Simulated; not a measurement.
# ZnCo2: a trial structure relaxed, part 2 of 2

Aim: relax ZnCo2 from this start, structure listed in a database for this formula (P-3m1, No. 164), and see where it ends.

DFT r2SCAN, scalar-relativistic, plane waves, PAW. The steps go on from the part before.

**4. The same system, input altered**

The input, input.yaml:

```yaml
crystal:
  lattice:
    - [2.5401818112, 0.0, 0.0]
    - [-1.2700909056, 2.1998619788, 0.0]
    - [0.0, 0.0, 6.2152161286]
  atoms:
    - { symbol: Zn, position: [0.0, 0.0, 0.0] }
    - { symbol: Co, position: [0.3333333333, 0.6666666667, 0.6548603173], spin: 2.02 }
    - { symbol: Co, position: [0.6666666667, 0.3333333333, 0.3451396827], spin: 2.02 }
basis:
  ecutwfc: 500
kpoints:
  mp_grid: { grid: [24, 24, 8] }
hamiltonian:
  xc: r2scan
scf:
  occupations: { method: gaussian, width: 0.1 }
  max_iter: 75
output:
  forces: true
  eigenvalues: true
  stress: true
magnetization:
  spin_polarized: true
  initial_magnetization: 7
```

Run with:

```sh
$ dft run input.yaml --threads 1 --pin off --max-ram 2560MiB --backend cpu --events-out ev --progress --plain --runs-dir out
```

Standard output:

```text
Warning: RAYON_NUM_THREADS=1 ignored (pool sized by the plan → 1); use --threads N
Engine: dft, aarch64-unknown-linux-gnu
Pseudopotentials: kind: paw
Pseudopotential: Zn, paw, valence charge 12, recommended cutoff 500 eV (meta_gga), Zn.paw
Pseudopotential: Co, paw, valence charge 17, recommended cutoff 500 eV (meta_gga), Co.paw
Functional definition: r2SCAN
  parameter k0 = 0.174
  parameter k1 = 0.065
  parameter a1 = 4.9479
  exchange = r2scan_x(k0 = k0, k1 = k1, a1 = a1)
  correlation = r2scan_c
Crystal: 3 atoms, lattice volume = 34.731 Å³
Basis set: ecut = 500 eV, 863 PW (Γ), exchange–correlation on 80×80×192 points (64 copies of the dense FFT grid, shifted against one another)
Bands: 32, of which v1, the nominal top of the filled ones, is band 23 counted from 1 (22 counted from 0)
Symmetry: 12 space group operations
Space group: P-3m1 (ITA 164), of the structure as read, at distance tolerance 3.3e-5 Å
Magnetic group: BNS 164.85 (UNI 1315), of the structure as read, at distance tolerance 3.3e-5 Å
k-points: 449 of 4608
Non-local potential: Zn, projectors of the file, l = 0: 2, l = 1: 2, l = 2: 3, l = 3: 1
Non-local potential: Co, projectors of the file, l = 0: 3, l = 1: 2, l = 2: 3, l = 3: 1
PAW form: soft (Blöchl's): semilocal exchange-correlation on the pseudo side does not see the compensation charge
PAW frozen core: Zn, regenerated for the run's functional (the file was generated under x = pbe(κ = 0.804, μ = 0.2195149727645171), c = pbe(β = 0.06672455060314922))
PAW frozen core: Co, regenerated for the run's functional (the file was generated under x = pbe(κ = 0.804, μ = 0.2195149727645171), c = pbe(β = 0.06672455060314922))
PAW one-centre angular grid: Zn, 590 points (default); XC on 261 of its mesh's 2673 points in the sphere
PAW one-centre angular grid: Co, 590 points (default); XC on 160 Gauss nodes
Initial density: superposition of atomic densities (chi_scale 0.1, normalization cell)
Starting moments: Σ|m| = 7 μB on 3 of 3 sites
Initial wavefunctions: pseudopotential atomic-orbital guess
Functional: x = r2scan, c = r2scan; τ floored in thin density (d = 2e-4 eV/Å³)
SCF iter   1: F=—  HF=-13585.508063 eV  |F-HF|=—  |Δ(HF+E_count)|=         —  Δρ=2.43e-1 (↑2.43e-1 ↓1.90e-1)  dr2=4.72e0  dr2_τ=5.08e-2  dr2_m=1.46e1  M=3.929 μB ∫|m|=4.142 μB  β_m=0.68  ethr=3.10e-3  ⟨swp⟩=5.9  Hψ=111363  notcnv=0
Mixer restart at iter 1: flushing history
preconditioner: auto → Kerker (q_TF=auto, 2.859 Å⁻¹)  [metal: Δε(μ)=0.003 eV  Ē_g=11.825 eV  σ=0.100 eV  W_gap=0.02  n_scr=10 (ndim 8)  ℏωp=34.5 eV  f_vac=0.000  D(μ)=1.67/eV (n_scr^D=10)]
spin=Collinear: Kerker preconditioning applied to the charge; magnetization (m = ρ↑ − ρ↓) channel mixes plain (no charge-response kernel on spin).
SCF iter   2: F=—  HF=-13585.468752 eV  |F-HF|=—  |Δ(HF+E_count)|=   3.93e-2  Δρ=8.73e-2 (↑8.73e-2 ↓6.65e-2)  dr2=2.87e0  dr2_τ=9.36e-3  dr2_m=1.80e0  M=3.709 μB ∫|m|=4.168 μB  β_m=1.00  ethr=3.10e-3  ⟨swp⟩=2.1  Hψ=51920  notcnv=0  defer=2539  κ⁻¹=1.0e0(r=1)
SCF iter   3: F=—  HF=-13586.729945 eV  |F-HF|=—  |Δ(HF+E_count)|=    1.26e0  Δρ=1.74e-2 (↑1.63e-2 ↓1.74e-2)  dr2=2.20e0  dr2_τ=2.28e-3  dr2_m=1.57e-3  M=3.502 μB ∫|m|=4.208 μB  β_m=1.00  ethr=3.10e-3  ⟨swp⟩=2.0  Hψ=37164  notcnv=0  defer=2515  κ⁻¹=8.7e-3(r=2)
SCF iter   4: F=—  HF=-13588.777092 eV  |F-HF|=—  |Δ(HF+E_count)|=    2.05e0  Δρ=1.37e-2 (↑1.08e-2 ↓1.37e-2)  dr2=1.08e0  dr2_τ=6.08e-4  dr2_m=6.02e-3  M=3.380 μB ∫|m|=4.099 μB  β_m=1.00  ethr=3.10e-3  ⟨swp⟩=2.2  Hψ=40991  notcnv=0  defer=2592  κ⁻¹=7.7e-3(r=3)
SCF iter   5: F=—  HF=-13585.519334 eV  |F-HF|=—  |Δ(HF+E_count)|=    3.26e0  Δρ=1.34e-2 (↑1.34e-2 ↓1.08e-2)  dr2=7.83e-2  dr2_τ=2.20e-3  dr2_m=5.16e-3  M=3.235 μB ∫|m|=3.996 μB  β_m=1.00  ethr=2.35e-3  ⟨swp⟩=3.1  Hψ=55323  notcnv=0  defer=2564  κ⁻¹=1.2e-3(r=4)
SCF iter   6: F=—  HF=-13588.123817 eV  |F-HF|=—  |Δ(HF+E_count)|=         —  Δρ=1.23e-2 (↑7.77e-3 ↓1.23e-2)  dr2=5.39e-2  dr2_τ=1.31e-3  dr2_m=5.16e-3  M=3.382 μB ∫|m|=3.992 μB  β_m=1.00  ethr=1.70e-4  ⟨swp⟩=2.6  Hψ=60984  notcnv=0  defer=2623
Mixer restart at iter 6: flushing history
SCF iter   7: F=—  HF=-13588.388551 eV  |F-HF|=—  |Δ(HF+E_count)|=   2.65e-1  Δρ=9.23e-3 (↑6.75e-3 ↓9.23e-3)  dr2=4.57e-2  dr2_τ=8.77e-4  dr2_m=1.74e-3  M=3.410 μB ∫|m|=4.021 μB  β_m=1.00  ethr=1.17e-4  ⟨swp⟩=2.9  Hψ=53809  notcnv=0  defer=2692  κ⁻¹=1.0e0(r=1)
SCF iter   8: F=—  HF=-13588.574826 eV  |F-HF|=—  |Δ(HF+E_count)|=   1.86e-1  Δρ=6.94e-3 (↑5.30e-3 ↓6.94e-3)  dr2=4.23e-2  dr2_τ=5.05e-4  dr2_m=5.15e-4  M=3.443 μB ∫|m|=4.050 μB  β_m=1.00  ethr=9.94e-5  ⟨swp⟩=2.1  Hψ=41299  notcnv=0  defer=2695  κ⁻¹=3.5e-2(r=2)
SCF iter   9: F=—  HF=-13588.669416 eV  |F-HF|=—  |Δ(HF+E_count)|=   9.46e-2  Δρ=3.44e-3 (↑2.22e-3 ↓3.44e-3)  dr2=1.90e-2  dr2_τ=7.90e-5  dr2_m=2.77e-4  M=3.475 μB ∫|m|=4.072 μB  β_m=1.00  ethr=9.19e-5  ⟨swp⟩=2.3  Hψ=47179  notcnv=0  defer=2722  κ⁻¹=1.8e-2(r=3)
SCF iter  10: F=—  HF=-13588.671963 eV  |F-HF|=—  |Δ(HF+E_count)|=   2.55e-3  Δρ=1.09e-3 (↑1.09e-3 ↓8.23e-4)  dr2=1.92e-3  dr2_τ=7.44e-6  dr2_m=3.35e-5  M=3.471 μB ∫|m|=4.070 μB  β_m=1.00  ethr=4.12e-5  ⟨swp⟩=1.6  Hψ=34802  notcnv=0  defer=2688  κ⁻¹=4.6e-3(r=4)
SCF iter  11: F=—  HF=-13588.675319 eV  |F-HF|=—  |Δ(HF+E_count)|=   3.36e-3  Δρ=7.13e-4 (↑6.91e-4 ↓7.13e-4)  dr2=8.21e-4  dr2_τ=3.25e-6  dr2_m=1.16e-5  M=3.468 μB ∫|m|=4.068 μB  β_m=1.00  ethr=4.17e-6  ⟨swp⟩=1.4  Hψ=35057  notcnv=0  defer=2688  κ⁻¹=2.6e-3(r=5)
SCF iter  12: F=—  HF=-13588.682548 eV  |F-HF|=—  |Δ(HF+E_count)|=   7.23e-3  Δρ=4.17e-4 (↑4.17e-4 ↓4.16e-4)  dr2=8.64e-5  dr2_τ=3.59e-6  dr2_m=4.52e-6  M=3.475 μB ∫|m|=4.070 μB  β_m=1.00  ethr=1.78e-6  ⟨swp⟩=2.0  Hψ=43580  notcnv=0  defer=2694  κ⁻¹=5.9e-4(r=6)
SCF iter  13: F=—  HF=-13588.682331 eV  |F-HF|=—  |Δ(HF+E_count)|=   2.16e-4  Δρ=2.51e-4 (↑2.51e-4 ↓2.45e-4)  dr2=2.86e-5  dr2_τ=9.86e-7  dr2_m=7.24e-7  M=3.478 μB ∫|m|=4.069 μB  β_m=1.00  ethr=1.88e-7  ⟨swp⟩=2.0  Hψ=51946  notcnv=0  defer=2694  κ⁻¹=2.4e-4(r=7)
SCF iter  14: F=—  HF=-13588.682778 eV  |F-HF|=—  |Δ(HF+E_count)|=   4.46e-4  Δρ=1.49e-4 (↑1.13e-4 ↓1.49e-4)  dr2=7.46e-6  dr2_τ=2.24e-7  dr2_m=5.00e-7  M=3.478 μB ∫|m|=4.068 μB  β_m=1.00  ethr=6.23e-8  ⟨swp⟩=2.0  Hψ=49790  notcnv=0  defer=2693  κ⁻¹=4.4e-5(r=8)
SCF iter  15: F=—  HF=-13588.682769 eV  |F-HF|=—  |Δ(HF+E_count)|=   8.76e-6  Δρ=9.18e-5 (↑7.28e-5 ↓9.18e-5)  dr2=1.90e-6  dr2_τ=7.25e-8  dr2_m=1.50e-7  M=3.477 μB ∫|m|=4.068 μB  β_m=1.00  ethr=1.62e-8  ⟨swp⟩=2.0  Hψ=49684  notcnv=0  defer=2689  κ⁻¹=1.8e-5(r=8)
SCF iter  16: F=—  HF=-13588.682796 eV  |F-HF|=—  |Δ(HF+E_count)|=   2.71e-5  Δρ=6.94e-5 (↑4.99e-5 ↓6.94e-5)  dr2=1.07e-6  dr2_τ=2.81e-8  dr2_m=8.55e-8  M=3.477 μB ∫|m|=4.068 μB  β_m=1.00  ethr=4.13e-9  ⟨swp⟩=2.0  Hψ=49427  notcnv=0  defer=2690  κ⁻¹=3.6e-6(r=8)
SCF iter  17: F=—  HF=-13588.682796 eV  |F-HF|=—  |Δ(HF+E_count)|=   2.80e-7  Δρ=2.85e-5 (↑1.96e-5 ↓2.85e-5)  dr2=2.14e-7  dr2_τ=4.16e-9  dr2_m=4.07e-8  M=3.477 μB ∫|m|=4.067 μB  β_m=1.00  ethr=2.32e-9  ⟨swp⟩=2.0  Hψ=49680  notcnv=0  defer=2691  κ⁻¹=1.1e-6(r=8)
SCF iter  18: F=—  HF=-13588.682804 eV  |F-HF|=—  |Δ(HF+E_count)|=   7.89e-6  Δρ=1.23e-5 (↑1.14e-5 ↓1.23e-5)  dr2=3.77e-8  dr2_τ=2.41e-9  dr2_m=6.26e-9  M=3.477 μB ∫|m|=4.067 μB  β_m=1.00  ethr=4.64e-10  ⟨swp⟩=2.0  Hψ=49728  notcnv=0  defer=2690  κ⁻¹=6.5e-6(r=8)
SCF iter  19: F=—  HF=-13588.682807 eV  |F-HF|=—  |Δ(HF+E_count)|=   2.72e-6  Δρ=9.43e-6 (↑8.76e-6 ↓9.43e-6)  dr2=2.19e-8  dr2_τ=1.32e-9  dr2_m=2.50e-9  M=3.477 μB ∫|m|=4.067 μB  β_m=1.00  ethr=8.20e-11  ⟨swp⟩=2.0  Hψ=48677  notcnv=0  defer=2690  κ⁻¹=5.8e-6(r=8)
SCF iter  20: F=—  HF=-13588.682808 eV  |F-HF|=—  |Δ(HF+E_count)|=   1.52e-6  Δρ=6.50e-6 (↑5.12e-6 ↓6.50e-6)  dr2=1.32e-8  dr2_τ=2.35e-10  dr2_m=5.25e-10  M=3.477 μB ∫|m|=4.067 μB  β_m=1.00  ethr=4.77e-11  ⟨swp⟩=2.3  Hψ=50218  notcnv=0  defer=2690  κ⁻¹=5.4e-6(r=8)
SCF iter  21: F=—  HF=-13588.682808 eV  |F-HF|=—  |Δ(HF+E_count)|=   1.87e-8  Δρ=3.65e-6 (↑2.41e-6 ↓3.65e-6)  dr2=4.29e-9  dr2_τ=5.62e-11  dr2_m=2.04e-10  M=3.477 μB ∫|m|=4.067 μB  β_m=1.00  ethr=2.88e-11  ⟨swp⟩=2.0  Hψ=45886  notcnv=0  defer=2690  κ⁻¹=1.2e-5(r=8)
SCF iter  22: F=-13588.682808 eV  HF=-13588.682808 eV  |F-HF|=8.05e-9  |Δ(HF+E_count)|=   7.10e-8  Δρ=4.89e-6 (↑2.34e-6 ↓4.89e-6)  dr2=1.52e-8  dr2_τ=3.45e-11  dr2_m=6.74e-10  M=3.477 μB ∫|m|=4.067 μB  ethr=9.32e-12  ⟨swp⟩=7.9  Hψ=132037  notcnv=0
SCF 1 converged in 22 iterations: F = -13588.682808 eV  dr2 = 1.52e-8
this state was not tested for a lower state beside it, because the mixer in use, unlike msr1, does not test its closes by its own steps (another_mixer; see scf.mixing.algorithm and scf.lower_state_search)
SCF converged after 22 iterations
Magnetization: 3.4771 μB (24.7386 up, 21.2614 down)
Absolute magnetization: 4.0748 μB (∫|ρ↑−ρ↓|, with the PAW one-centre terms)
Spin contamination: 0.1510 ħ² per cell (⟨S²⟩ above its minimum at these occupations)
Per-site moments (μB) at R_I (Å): [(-0.031828910214322985, 1.0478249971365836), (1.8733782771536847, 0.9982493048293584), (1.8733782771536847, 0.9982493048293584)]
Free energy (F): -13588.682808 eV
Harris-Foulkes:  -13588.682808 eV  (|F-HF|=8.05e-9)
Internal energy: -13588.675709 eV  (E = F + TS)
E sigma→0 (E₀):  -13588.679258 eV
Entropy (-TS):   -0.007100 eV (-2.367 meV/atom)
Fermi energy:    16.717905 eV
--- Per-component energies (eV) ---
  E_band       = -498.380918
  E_kinetic    = 1038.613480
  E_local      = -7656.378556  (includes V_loc(G=0)·N_el)
  E_nonlocal   = 1527.722667
  E_hartree    = 3246.233653
  E_xc         = -440.416642
  E_vxc        = -515.437093  (∫ρ·V_xc dr)
  E_paw        = -4893.666880  (= ΣΔE_a)
  E_vpaw       = -1418.067819  (= ΣTr[D̂ρ^β])
  E_aug_tail   = 0.000031  (compensation charges beyond the density's cutoff)
  E_vtau       = 32.688026  (kinetic-family band-sum trace: ∫τ·v_τ [+ j·A + Jᵃ·Aᵃ] dr)
  E_ewald      = -6410.010431
  E_core_change = -0.773031  (= ΣΔE_core)
  E_smearing   = -0.007100  (= −TS)
  E_closure    = -0.000000  (closes the sum)
  Σ components = -13588.682808   (vs F -13588.682808, Δ=0.00e0)
--- Forces (eV/Å), atoms counted from 1 ---
  atom   1  Zn    -0.00000000     0.00000000     0.00000000
  atom   2  Co    -0.00000000    -0.00000000    -0.00158528
  atom   3  Co    -0.00000000     0.00000000     0.00158528
  max |Σ_I F_I| component: 1.85e-17 eV/Å
--- Stress (GPa, compression-positive) ---
       -0.033221       0.000000       0.000000
        0.000000      -0.033221       0.000000
        0.000000       0.000000       0.008231
  P = ⅓ Tr σ = -0.0194 GPa (-0.194 kbar)
--- Band table (eV; the first three rows and the last of 898) ---
  k-point 0 ↑: bands = ["-83.6703", "-83.6337", "-45.5271", "-45.3884", "-45.3884", "-45.3539", "-45.3539", "-45.3295", "5.7762", "7.9534", "8.6510", "8.6510", "9.2964", "9.2964", "10.2632", "10.6667", "12.7647", "13.1698", "13.1698", "13.5069", "13.5069", "13.7357", "14.0327", "14.0327", "14.8303", "14.8303", "24.3568", "26.3577", "38.2342", "38.4899", "38.5927", "38.5927"]
  k-point 1 ↑: bands = ["-83.6703", "-83.6337", "-45.5270", "-45.3884", "-45.3884", "-45.3539", "-45.3539", "-45.3295", "5.8200", "7.9565", "8.6510", "8.6510", "9.2968", "9.2968", "9.7413", "11.0509", "12.8944", "13.1713", "13.1713", "13.5031", "13.5031", "13.8371", "14.0303", "14.0303", "14.8352", "14.8352", "23.3085", "27.5444", "38.0066", "38.5764", "38.5764", "38.7454"]
  k-point 2 ↑: bands = ["-83.6703", "-83.6337", "-45.5270", "-45.3884", "-45.3884", "-45.3539", "-45.3539", "-45.3296", "5.9373", "7.9691", "8.6511", "8.6511", "9.0900", "9.2975", "9.2975", "11.3449", "13.1093", "13.1748", "13.1748", "13.4937", "13.4937", "14.0246", "14.0246", "14.2355", "14.8468", "14.8468", "21.8366", "29.4612", "37.6059", "38.1134", "38.5404", "38.5404"]
  k-point 448 ↓: bands = ["-80.6422", "-80.6422", "-42.6085", "-42.6085", "-42.5830", "-42.5052", "-42.4651", "-42.4651", "8.5503", "8.5503", "8.5777", "8.5777", "8.9606", "13.8011", "13.8069", "13.8069", "14.4100", "14.6216", "15.1667", "15.1667", "16.9342", "16.9342", "17.4144", "19.3780", "19.3780", "21.1723", "21.5674", "22.8929", "22.8929", "28.5307", "28.5307", "28.6689"]
```

It took 4 min on 1 thread of Arm Neoverse V2, shared host; peak memory 1.1 GiB.

**5. Checking the result**

The run converged and reported no error, with warnings (stability check not made). That alone doesn't make the input a sound one.

The suspect setting: magnetization.initial_magnetization is 7. What could go wrong: unphysical spin. Here it did no harm, as the sound run's energy shows (within 1 meV an atom).

The way back: delete magnetization.initial_magnetization (the default then holds).

```tsv
run	ending	energy change	pressure (GPa)	gap (eV)	abs. moment (μB)	force (eV/Å)	cycles	time
step 3	converged	0	0.0	0.00	4.07	0.00	-	12 min
altered	converged	0.0 meV/atom	0.0	0.00	4.07	0.00	22	4 min
```

The changed input (spin start) leaves the energy the same to the digits printed.

**6. Results**

This closing draws on all 2 parts. Changes of volume or cell count from the first structure of part 1.

Formation energies count from the elements, computed with the same settings in runs not shown here.

| quantity | value |
| --- | --- |
| cell | a = 2.540 Å, b = 2.540 Å, c = 6.215 Å, α = 90.00°, β = 90.00°, γ = 120.00° |
| space group | P-3m1 (No. 164) |
| volume | 11.58 Å³/atom |
| gap on the mesh | none (metal) |
| formation energy from the elements | +0.014 eV/atom |
| largest moment | 1.87 μB |

**Reading.** The space group stayed P-3m1, and from the first guess the volume went from 11.83 to 11.58 Å³/atom. The formation energy of +0.01 eV/atom is positive, so the elements lie lower than this structure; another structure of the compound can lie lower. The magnetic state reached may not be the lowest one.
